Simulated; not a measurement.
# Y3Sn: energies, forces and stress near the listed structure

How do energy, forces, pressure and gap of Y3Sn change under random distortions, further strains and shifts, distortions that keep the symmetry, other functionals? Each case is one self-consistent run.

Method: DFT PBE, scalar-relativistic, plane waves, PAW.

## Step 1: Starting point

Symmetry: Fm-3m, No. 225, cubic system. Conventional cell: a = 7.692 Å, b = 7.692 Å, c = 7.692 Å, α = 90.00°, β = 90.00°, γ = 90.00°. Around Y (site symmetry m-3m) lie 8 Y at 3.33 Å. Around Y (site symmetry -43m) lie 4 Y at 3.33 Å and 4 Sn at 3.33 Å. Around Sn (site symmetry m-3m) lie 8 Y at 3.33 Å.

Coordinates:

```xyz
4
Lattice="0.0000 3.8461 3.8461 3.8461 0.0000 3.8461 3.8461 3.8461 0.0000" Properties=species:S:1:pos:R:3 pbc="T T T"
Y     0.0000    0.0000    0.0000
Y     1.9230    1.9230    1.9230
Y     5.7691    5.7691    5.7691
Sn    3.8461    3.8461    3.8461
```

The structure comes from the Materials Project (structure only).

## Step 2: A change within a subgroup

What differs from the listed cell: strain xx, yy, zz, yz, xz, xy = +1.1, +1.1, +1.1, +2.0, -2.0, -2.0 %; atoms moved by 0.10 Å root mean square, at most 0.14 Å.

input.yaml reads:

```yaml
crystal:
  lattice:
    - [-0.15384236, 3.9669021738, 3.9669021738]
    - [3.8130598138, 0.0, 3.8130598138]
    - [3.8130598138, 3.8130598138, 0.0]
  atoms:
    - { symbol: "Y", position: [0.0, 0.0, 0.0] }
    - { symbol: "Y", position: [0.2181558481, 0.2606147173, 0.2606147173] }
    - { symbol: "Y", position: [0.7818441519, 0.7393852827, 0.7393852827] }
    - { symbol: Sn, position: [0.5, 0.5, 0.5] }
basis:
  ecutwfc: 420
kpoints:
  mp_grid: { grid: [8, 9, 9] }
hamiltonian:
  xc: pbe
scf:
  occupations: { method: gaussian, width: 0.1 }
output:
  forces: true
  stress: true
  eigenvalues: true
```

Output (excerpt; [...] marks lines left out):

```text
Warning: crystal.symmetry: narrowed to the stabiliser of the k-point mesh — unitary ops 12 → 4; excluded 8 operations that carry a point of the 8×9×9 mesh (shift [0, 0, 0]) off the mesh (the run samples exactly the mesh kpoints.mp_grid names, as under crystal.symmetry.detect: false, and [...]
Warning: RAYON_NUM_THREADS=1 ignored (pool sized by the plan → 1); use --threads N
[...]
Pseudopotentials: kind: paw
Pseudopotential: Y, paw, valence charge 11, recommended cutoff 420 eV (normal), Y.paw
Pseudopotential: Sn, paw, valence charge 14, recommended cutoff 420 eV (normal), Sn.paw
Functional definition: PBE
[...]
Crystal: 4 atoms, lattice volume = 117.590 Å³
Basis set: ecut = 420 eV, 2271 PW (Γ), exchange–correlation on 80×80×80 points (8 copies of the dense FFT grid, shifted against one another)
Bands: 29, of which v1, the nominal top of the filled ones, is band 24 counted from 1 (23 counted from 0)
Symmetry: 4 space group operations
k-points: 185 of 648
[...]
SCF iter   1: F=—  HF=-17571.019535 eV  |F-HF|=—  |Δ(HF+E_count)|=         —  Δρ=3.16e-3  dr2=1.90e-2  ethr=1.77e-3  ⟨swp⟩=5.9  Hψ=22366  notcnv=0
[...]
SCF iter   6: F=-17571.016323 eV  HF=-17571.016323 eV  |F-HF|=1.33e-9  |Δ(HF+E_count)|=   7.77e-8  Δρ=4.49e-6  dr2=2.26e-8  ethr=2.13e-10  ⟨swp⟩=7.5  Hψ=24368  notcnv=0
[...]
SCF converged after 6 iterations
Free energy (F): -17571.016323 eV
[...]
E sigma→0 (E₀):  -17571.000056 eV
Entropy (-TS):   -0.032534 eV (-8.134 meV/atom)
Fermi energy:    10.593318 eV
[...]
--- Forces (eV/Å), atoms counted from 1 ---
  atom   1  Y     -0.00000000     0.00000000     0.00000000
  atom   2  Y     -0.25127821     0.25236469     0.25236469
  atom   3  Y      0.25127821    -0.25236469    -0.25236469
  atom   4  Sn    -0.00000000     0.00000000     0.00000000
[...]
--- Stress (GPa, compression-positive) ---
       -1.344639       1.247634       1.247634
        1.247634      -1.333692      -1.253945
        1.247634      -1.253945      -1.333692
  P = ⅓ Tr σ = -1.3373 GPa (-13.373 kbar)
--- Band table (eV; the first three rows and the last of 185) ---
[...]
```

Run time: 15 s. Hardware: 1 thread of an x86-64 CPU, shared host; peak memory 0.76 GiB.

Sizes of the forces (eV/Å): Y1 0.00, Y2 0.44, Y3 0.44, Sn4 0.00.

## Step 3: A distortion that keeps the symmetry

The change: strain xx, yy, zz, yz, xz, xy = +1.2, +1.2, +1.2, +0.0, +0.0, +0.0 %.

input.yaml reads:

```yaml
crystal:
  lattice:
    - [0.0, 3.8929039986, 3.8929039986]
    - [3.8929039986, 0.0, 3.8929039986]
    - [3.8929039986, 3.8929039986, 0.0]
  atoms:
    - { symbol: "Y", position: [0.0, 0.0, 0.0] }
    - { symbol: "Y", position: [0.25, 0.25, 0.25] }
    - { symbol: "Y", position: [0.75, 0.75, 0.75] }
    - { symbol: Sn, position: [0.5, 0.5, 0.5] }
basis:
  ecutwfc: 420
kpoints:
  mp_grid: { grid: [10, 10, 10] }
hamiltonian:
  xc: pbe
scf:
  occupations: { method: gaussian, width: 0.1 }
output:
  forces: true
  stress: true
  eigenvalues: true
  populations: true
```

Output (excerpt; [...] marks lines left out):

```text
Warning: RAYON_NUM_THREADS=1 ignored (pool sized by the plan → 1); use --threads N
[...]
Pseudopotentials: kind: paw
Pseudopotential: Y, paw, valence charge 11, recommended cutoff 420 eV (normal), Y.paw
Pseudopotential: Sn, paw, valence charge 14, recommended cutoff 420 eV (normal), Sn.paw
Functional definition: PBE
[...]
Crystal: 4 atoms, lattice volume = 117.992 Å³
Basis set: ecut = 420 eV, 2277 PW (Γ), exchange–correlation on 80×80×80 points (8 copies of the dense FFT grid, shifted against one another)
Bands: 29, of which v1, the nominal top of the filled ones, is band 24 counted from 1 (23 counted from 0)
Symmetry: 48 space group operations
Space group: Fm-3m (ITA 225), of the structure as read, at distance tolerance 4.9e-5 Å
k-points: 47 of 1000
[...]
SCF iter   1: F=—  HF=-17571.133689 eV  |F-HF|=—  |Δ(HF+E_count)|=         —  Δρ=1.80e-3  dr2=7.23e-3  ethr=1.77e-3  ⟨swp⟩=5.9  Hψ=5676  notcnv=0
[...]
SCF converged after 6 iterations
Free energy (F): -17571.133751 eV
[...]
E sigma→0 (E₀):  -17571.112015 eV
Entropy (-TS):   -0.043470 eV (-10.868 meV/atom)
Fermi energy:    10.565066 eV
[...]
--- Forces (eV/Å), atoms counted from 1 ---
  atom   1  Y     -0.00000000     0.00000000    -0.00000000
  atom   2  Y      0.00000000    -0.00000000     0.00000000
  atom   3  Y     -0.00000000     0.00000000    -0.00000000
  atom   4  Sn     0.00000000    -0.00000000     0.00000000
[...]
--- Stress (GPa, compression-positive) ---
       -1.899626       0.000000       0.000000
        0.000000      -1.899626      -0.000000
        0.000000      -0.000000      -1.899626
  P = ⅓ Tr σ = -1.8996 GPa (-18.996 kbar)
--- Band table (eV; the first three rows and the last of 47) ---
[...]
--- Löwdin populations: 4 sites ---
  site symbol       q [e]
     0      Y     10.9118
     1      Y     10.7820
     2      Y     10.7820
     3     Sn     14.3660
  spilling = 0.003366 (of n_electrons = 47.000000)
```

It took 5.1 s on 1 thread of an x86-64 CPU, shared host; peak memory 0.47 GiB.

Site by site:

```
atom  Löwdin electrons
  Y1             10.91
  Y2             10.78
  Y3             10.78
 Sn4             14.37
```

The Löwdin counts miss 0.16 of the 47 electrons, which the atomic orbitals do not span, so they are no charges.

## Step 4: A random distortion, cell strained

The change: strain xx, yy, zz, yz, xz, xy = +4.6, +3.2, +4.7, +0.6, -0.5, -0.3 %; atoms moved by 0.25 Å root mean square, at most 0.29 Å.

input.yaml reads:

```yaml
crystal:
  lattice:
    - [-0.0312684597, 3.9916323332, 4.05074626]
    - [4.0033243525, 0.0133073641, 4.0061704362]
    - [4.0142086995, 3.9579408563, 0.0024230172]
  atoms:
    - { symbol: "Y", position: [0.0598599761, -0.0342961457, -0.0085737114] }
    - { symbol: "Y", position: [0.2434335381, 0.306448692, 0.1985772319] }
    - { symbol: "Y", position: [0.7419736021, 0.747080128, 0.7526910664] }
    - { symbol: Sn, position: [0.4547315837, 0.4807686258, 0.5573067132] }
basis:
  ecutwfc: 420
kpoints:
  mp_grid: { grid: [8, 8, 8] }
hamiltonian:
  xc: pbe
scf:
  occupations: { method: gaussian, width: 0.1 }
output:
  forces: true
  stress: true
  eigenvalues: true
  populations: true
```

Output (excerpt; [...] marks lines left out):

```text
Warning: RAYON_NUM_THREADS=1 ignored (pool sized by the plan → 1); use --threads N
[...]
Pseudopotentials: kind: paw
Pseudopotential: Y, paw, valence charge 11, recommended cutoff 420 eV (normal), Y.paw
Pseudopotential: Sn, paw, valence charge 14, recommended cutoff 420 eV (normal), Sn.paw
Functional definition: PBE
[...]
Crystal: 4 atoms, lattice volume = 128.616 Å³
Basis set: ecut = 420 eV, 2531 PW (Γ), exchange–correlation on 80×80×80 points (8 copies of the dense FFT grid, shifted against one another)
Bands: 29, of which v1, the nominal top of the filled ones, is band 24 counted from 1 (23 counted from 0)
Symmetry: 1 space group operations
Space group: P1 (ITA 1), of the structure as read, at distance tolerance 5.0e-5 Å
k-points: 260 of 512 (time reversal used)
[...]
SCF converged after 7 iterations
Free energy (F): -17570.455921 eV
[...]
E sigma→0 (E₀):  -17570.439381 eV
Entropy (-TS):   -0.033081 eV (-8.270 meV/atom)
Fermi energy:    9.457974 eV
[...]
--- Forces (eV/Å), atoms counted from 1 ---
  atom   1  Y      0.47458161    -0.67606254     0.13115237
  atom   2  Y      0.21858805     1.17133592    -0.98017690
  atom   3  Y     -0.07622572     0.22020732     0.00764149
  atom   4  Sn    -0.61693351    -0.71545412     0.84135928
[...]
--- Stress (GPa, compression-positive) ---
       -3.064857      -0.466328      -0.386325
       -0.466328      -3.522317      -1.193490
       -0.386325      -1.193489      -2.749914
  P = ⅓ Tr σ = -3.1124 GPa (-31.124 kbar)
--- Band table (eV; the first three rows and the last of 260) ---
[...]
--- Löwdin populations: 4 sites ---
  site symbol       q [e]
     0      Y     10.9074
     1      Y     10.8071
     2      Y     10.7161
     3     Sn     14.4005
  spilling = 0.003596 (of n_electrons = 47.000000)
```

Wall time 50 s (1 thread of an x86-64 CPU, shared host); peak memory 0.95 GiB.

By site:

```
atom  Löwdin electrons
  Y1             10.91
  Y2             10.81
  Y3             10.72
 Sn4             14.40
```

The Löwdin counts miss 0.17 of the 47 electrons, which the atomic orbitals do not span, so they are no charges.

Sizes of the forces (eV/Å): Y1 0.84, Y2 1.54, Y3 0.23, Sn4 1.27.

## Step 5: Another functional, on a distorted cell: PBEsol

Against the listed cell: strain xx, yy, zz, yz, xz, xy = -1.7, -1.7, -1.7, +0.0, +0.0, +0.0 %.

input.yaml reads:

```yaml
crystal:
  lattice:
    - [0.0, 3.7817528935, 3.7817528935]
    - [3.7817528935, 0.0, 3.7817528935]
    - [3.7817528935, 3.7817528935, 0.0]
  atoms:
    - { symbol: "Y", position: [0.0, 0.0, 0.0] }
    - { symbol: "Y", position: [0.25, 0.25, 0.25] }
    - { symbol: "Y", position: [0.75, 0.75, 0.75] }
    - { symbol: Sn, position: [0.5, 0.5, 0.5] }
basis:
  ecutwfc: 420
kpoints:
  mp_grid: { grid: [10, 10, 10] }
hamiltonian:
  xc: pbesol
scf:
  occupations: { method: gaussian, width: 0.1 }
output:
  forces: true
  stress: true
  eigenvalues: true
```

Output (excerpt; [...] marks lines left out):

```text
Warning: RAYON_NUM_THREADS=1 ignored (pool sized by the plan → 1); use --threads N
[...]
Pseudopotentials: kind: paw
Pseudopotential: Y, paw, valence charge 11, recommended cutoff 420 eV (normal), Y.paw
Pseudopotential: Sn, paw, valence charge 14, recommended cutoff 420 eV (normal), Sn.paw
Functional definition: PBEsol
[...]
Crystal: 4 atoms, lattice volume = 108.171 Å³
Basis set: ecut = 420 eV, 2085 PW (Γ), exchange–correlation on 72×72×72 points (8 copies of the dense FFT grid, shifted against one another)
Bands: 29, of which v1, the nominal top of the filled ones, is band 24 counted from 1 (23 counted from 0)
Symmetry: 48 space group operations
Space group: Fm-3m (ITA 225), of the structure as read, at distance tolerance 4.8e-5 Å
k-points: 47 of 1000
[...]
SCF iter   1: F=—  HF=-17336.162024 eV  |F-HF|=—  |Δ(HF+E_count)|=         —  Δρ=3.09e-3  dr2=1.94e-2  ethr=1.77e-3  ⟨swp⟩=5.9  Hψ=5593  notcnv=0
[...]
SCF iter   6: F=-17336.157890 eV  HF=-17336.157890 eV  |F-HF|=1.79e-9  |Δ(HF+E_count)|=   3.41e-9  Δρ=3.23e-6  dr2=1.10e-8  ethr=2.13e-10  ⟨swp⟩=6.8  Hψ=5684  notcnv=0
[...]
SCF converged after 6 iterations
Free energy (F): -17336.157890 eV
[...]
E sigma→0 (E₀):  -17336.136674 eV
Entropy (-TS):   -0.042433 eV (-10.608 meV/atom)
Fermi energy:    11.521383 eV
[...]
--- Forces (eV/Å), atoms counted from 1 ---
  atom   1  Y     -0.00000000     0.00000000    -0.00000000
  atom   2  Y      0.00000000     0.00000000    -0.00000000
  atom   3  Y      0.00000000     0.00000000    -0.00000000
  atom   4  Sn     0.00000000     0.00000000    -0.00000000
[...]
--- Stress (GPa, compression-positive) ---
       -0.289228       0.000000       0.000000
       -0.000000      -0.289228      -0.000000
        0.000000       0.000000      -0.289228
  P = ⅓ Tr σ = -0.2892 GPa (-2.892 kbar)
--- Band table (eV; the first three rows and the last of 47) ---
[...]
```

Wall time 4.1 s (1 thread of an x86-64 CPU, shared host); peak memory 0.48 GiB.

## Step 6: Random moves and strain, cell strained

The change: strain xx, yy, zz, yz, xz, xy = -2.3, -2.0, -3.9, +0.0, +2.0, +1.1 %; atoms moved by 0.10 Å root mean square, at most 0.13 Å.

input.yaml reads:

```yaml
crystal:
  lattice:
    - [0.1204970285, 3.7710608495, 3.6983703344]
    - [3.83367469, 0.0447296662, 3.7741376967]
    - [3.8003293585, 3.8134828803, 0.0780749977]
  atoms:
    - { symbol: "Y", position: [0.0040456998, 0.0170148196, -0.0285357037] }
    - { symbol: "Y", position: [0.2543681077, 0.2497451937, 0.2620174964] }
    - { symbol: "Y", position: [0.7302161121, 0.7408243737, 0.7665182073] }
    - { symbol: Sn, position: [0.5113700804, 0.492415613, 0.5] }
basis:
  ecutwfc: 420
kpoints:
  mp_grid: { grid: [10, 8, 10] }
hamiltonian:
  xc: pbe
scf:
  occupations: { method: gaussian, width: 0.1 }
output:
  forces: true
  stress: true
  eigenvalues: true
  populations: true
```

Output (excerpt; [...] marks lines left out):

```text
Warning: RAYON_NUM_THREADS=1 ignored (pool sized by the plan → 1); use --threads N
[...]
Pseudopotentials: kind: paw
Pseudopotential: Y, paw, valence charge 11, recommended cutoff 420 eV (normal), Y.paw
Pseudopotential: Sn, paw, valence charge 14, recommended cutoff 420 eV (normal), Sn.paw
Functional definition: PBE
[...]
Crystal: 4 atoms, lattice volume = 104.666 Å³
Basis set: ecut = 420 eV, 2039 PW (Γ), exchange–correlation on 72×72×72 points (8 copies of the dense FFT grid, shifted against one another)
Bands: 29, of which v1, the nominal top of the filled ones, is band 24 counted from 1 (23 counted from 0)
Symmetry: 1 space group operations
Space group: P1 (ITA 1), of the structure as read, at distance tolerance 4.7e-5 Å
k-points: 404 of 800 (time reversal used)
[...]
SCF converged after 6 iterations
Free energy (F): -17570.922179 eV
[...]
E sigma→0 (E₀):  -17570.905277 eV
Entropy (-TS):   -0.033804 eV (-8.451 meV/atom)
Fermi energy:    12.078176 eV
[...]
--- Forces (eV/Å), atoms counted from 1 ---
  atom   1  Y      0.24710839     0.30919479    -0.36331535
  atom   2  Y     -0.32384425    -0.27809346     0.03619244
  atom   3  Y     -0.25164988     0.07016362     0.64998315
  atom   4  Sn     0.32837973    -0.10123570    -0.32285840
[...]
--- Stress (GPa, compression-positive) ---
        4.814044      -0.979062      -2.124596
       -0.979062       4.909976      -0.095300
       -2.124595      -0.095301       4.509512
  P = ⅓ Tr σ = 4.7445 GPa (47.445 kbar)
--- Band table (eV; the first three rows and the last of 404) ---
[...]
--- Löwdin populations: 4 sites ---
  site symbol       q [e]
     0      Y     10.9245
     1      Y     10.8574
     2      Y     10.8545
     3     Sn     14.2357
  spilling = 0.002723 (of n_electrons = 47.000000)
```

It took 59 s on 1 thread of an x86-64 CPU, shared host; peak memory 1.1 GiB.

Per atom:

```
atom  Löwdin electrons
  Y1             10.92
  Y2             10.86
  Y3             10.85
 Sn4             14.24
```

## Step 7: A change within a subgroup

What differs from the listed cell: strain xx, yy, zz, yz, xz, xy = +3.1, +3.1, +3.1, -1.0, +1.0, -1.0 %; atoms moved by 0.25 Å root mean square, at most 0.35 Å.

input.yaml reads:

```yaml
crystal:
  lattice:
    - [0.0, 3.9257108819, 3.9257108819]
    - [4.0026320619, -0.07692118, 4.0026320619]
    - [3.9257108819, 3.9257108819, 0.0]
  atoms:
    - { symbol: "Y", position: [0.0, 0.0, 0.0] }
    - { symbol: "Y", position: [0.2234632067, 0.3296103798, 0.2234632067] }
    - { symbol: "Y", position: [0.7765367933, 0.6703896202, 0.7765367933] }
    - { symbol: Sn, position: [0.5, 0.5, 0.5] }
basis:
  ecutwfc: 420
kpoints:
  mp_grid: { grid: [9, 8, 9] }
hamiltonian:
  xc: pbe
scf:
  occupations: { method: gaussian, width: 0.1 }
output:
  forces: true
  stress: true
  eigenvalues: true
```

Output (excerpt; [...] marks lines left out):

```text
Warning: crystal.symmetry: narrowed to the stabiliser of the k-point mesh — unitary ops 12 → 4; excluded 8 operations that carry a point of the 9×8×9 mesh (shift [0, 0, 0]) off the mesh (the run samples exactly the mesh kpoints.mp_grid names, as under crystal.symmetry.detect: false, and [...]
Warning: RAYON_NUM_THREADS=1 ignored (pool sized by the plan → 1); use --threads N
[...]
Pseudopotentials: kind: paw
Pseudopotential: Y, paw, valence charge 11, recommended cutoff 420 eV (normal), Y.paw
Pseudopotential: Sn, paw, valence charge 14, recommended cutoff 420 eV (normal), Sn.paw
Functional definition: PBE
[...]
Crystal: 4 atoms, lattice volume = 124.556 Å³
Basis set: ecut = 420 eV, 2457 PW (Γ), exchange–correlation on 80×80×80 points (8 copies of the dense FFT grid, shifted against one another)
Bands: 29, of which v1, the nominal top of the filled ones, is band 24 counted from 1 (23 counted from 0)
Symmetry: 4 space group operations
k-points: 185 of 648
[...]
SCF iter   1: F=—  HF=-17570.714017 eV  |F-HF|=—  |Δ(HF+E_count)|=         —  Δρ=4.05e-3  dr2=2.83e-2  ethr=1.77e-3  ⟨swp⟩=6.1  Hψ=22270  notcnv=0
[...]
SCF iter   6: F=-17570.708690 eV  HF=-17570.708690 eV  |F-HF|=4.43e-9  |Δ(HF+E_count)|=   6.94e-8  Δρ=3.83e-6  dr2=2.74e-8  ethr=2.13e-10  ⟨swp⟩=7.9  Hψ=24048  notcnv=0
[...]
SCF converged after 6 iterations
Free energy (F): -17570.708690 eV
[...]
E sigma→0 (E₀):  -17570.693717 eV
Entropy (-TS):   -0.029946 eV (-7.487 meV/atom)
Fermi energy:    9.877947 eV
[...]
--- Forces (eV/Å), atoms counted from 1 ---
  atom   1  Y      0.00000000     0.00000000     0.00000000
  atom   2  Y     -0.55131787     0.55444795    -0.55131787
  atom   3  Y      0.55131787    -0.55444795     0.55131787
  atom   4  Sn     0.00000000     0.00000000     0.00000000
[...]
--- Stress (GPa, compression-positive) ---
       -1.996677      -0.946856       0.945430
       -0.946856      -1.997838      -0.946856
        0.945430      -0.946856      -1.996677
  P = ⅓ Tr σ = -1.9971 GPa (-19.971 kbar)
--- Band table (eV; the first three rows and the last of 185) ---
[...]
```

Wall time 17 s (1 thread of an x86-64 CPU, shared host); peak memory 0.78 GiB.

## Step 8: A change within the space group

The change: strain xx, yy, zz, yz, xz, xy = +2.4, +2.4, +2.4, +0.0, +0.0, +0.0 %.

input.yaml reads:

```yaml
crystal:
  lattice:
    - [0.0, 3.9398259184, 3.9398259184]
    - [3.9398259184, 0.0, 3.9398259184]
    - [3.9398259184, 3.9398259184, 0.0]
  atoms:
    - { symbol: "Y", position: [0.0, 0.0, 0.0] }
    - { symbol: "Y", position: [0.25, 0.25, 0.25] }
    - { symbol: "Y", position: [0.75, 0.75, 0.75] }
    - { symbol: Sn, position: [0.5, 0.5, 0.5] }
basis:
  ecutwfc: 420
kpoints:
  mp_grid: { grid: [10, 10, 10] }
hamiltonian:
  xc: pbe
scf:
  occupations: { method: gaussian, width: 0.1 }
output:
  forces: true
  stress: true
  eigenvalues: true
```

Output (excerpt; [...] marks lines left out):

```text
Warning: RAYON_NUM_THREADS=1 ignored (pool sized by the plan → 1); use --threads N
[...]
Pseudopotentials: kind: paw
Pseudopotential: Y, paw, valence charge 11, recommended cutoff 420 eV (normal), Y.paw
Pseudopotential: Sn, paw, valence charge 14, recommended cutoff 420 eV (normal), Sn.paw
Functional definition: PBE
[...]
Crystal: 4 atoms, lattice volume = 122.310 Å³
Basis set: ecut = 420 eV, 2421 PW (Γ), exchange–correlation on 80×80×80 points (8 copies of the dense FFT grid, shifted against one another)
Bands: 29, of which v1, the nominal top of the filled ones, is band 24 counted from 1 (23 counted from 0)
Symmetry: 48 space group operations
Space group: Fm-3m (ITA 225), of the structure as read, at distance tolerance 5.0e-5 Å
k-points: 47 of 1000
[...]
SCF iter   1: F=—  HF=-17571.062092 eV  |F-HF|=—  |Δ(HF+E_count)|=         —  Δρ=1.64e-3  dr2=4.27e-3  ethr=1.77e-3  ⟨swp⟩=5.9  Hψ=5665  notcnv=0
[...]
SCF iter   6: F=-17571.063019 eV  HF=-17571.063019 eV  |F-HF|=4.06e-9  |Δ(HF+E_count)|=   2.26e-8  Δρ=2.43e-6  dr2=7.97e-9  ethr=2.13e-10  ⟨swp⟩=7.1  Hψ=5581  notcnv=0
[...]
SCF converged after 6 iterations
Free energy (F): -17571.063019 eV
[...]
E sigma→0 (E₀):  -17571.041340 eV
Entropy (-TS):   -0.043358 eV (-10.839 meV/atom)
Fermi energy:    10.133845 eV
[...]
--- Forces (eV/Å), atoms counted from 1 ---
  atom   1  Y     -0.00000000     0.00000000     0.00000000
  atom   2  Y      0.00000000    -0.00000000    -0.00000000
  atom   3  Y      0.00000000    -0.00000000     0.00000000
  atom   4  Sn     0.00000000     0.00000000    -0.00000000
[...]
--- Stress (GPa, compression-positive) ---
       -3.315045       0.000000       0.000000
       -0.000000      -3.315045       0.000000
        0.000000       0.000000      -3.315045
  P = ⅓ Tr σ = -3.3150 GPa (-33.150 kbar)
--- Band table (eV; the first three rows and the last of 47) ---
[...]
```

It took 4.3 s on 1 thread of an x86-64 CPU, shared host; peak memory 0.51 GiB.

## Step 9: Results

| step | case | energy (meV/atom) | pressure (GPa) | largest force (eV/Å) | gap on the mesh (eV) |
| --- | --- | --- | --- | --- | --- |
| 2 | a change within a subgroup | +0.0 | -1.3 | 0.44 | 0.00 |
| 3 | a distortion that keeps the symmetry | -28.0* | -1.9 | 0.00 | 0.00 |
| 4 | a random distortion, cell strained | +140.2* | -3.1 | 1.54 | 0.00 |
| 5 | another functional, on a distorted cell: PBEsol | n/a | -0.3 | 0.00 | 0.00 |
| 6 | random moves and strain, cell strained | +23.7* | 4.7 | 0.70 | 0.00 |
| 7 | a change within a subgroup | +76.6* | -2.0 | 0.96 | 0.00 |
| 8 | a change within the space group | -10.3* | -3.3 | 0.00 | 0.00 |

Energies are counted from step 2, with the smearing taken to zero; a star marks another k mesh, which can shift energies by itself, so starred rows don't rank against the others. Other atoms or functionals have another zero of energy (n/a). A gap of 0.00 means none on the mesh at this level.

**Reading.** Among the distorted cells of the listed formula and level the largest force, 1.54 eV/Å, acts on Y2 in step 4. The distorted cells of the listed formula and level show no gap on the mesh.
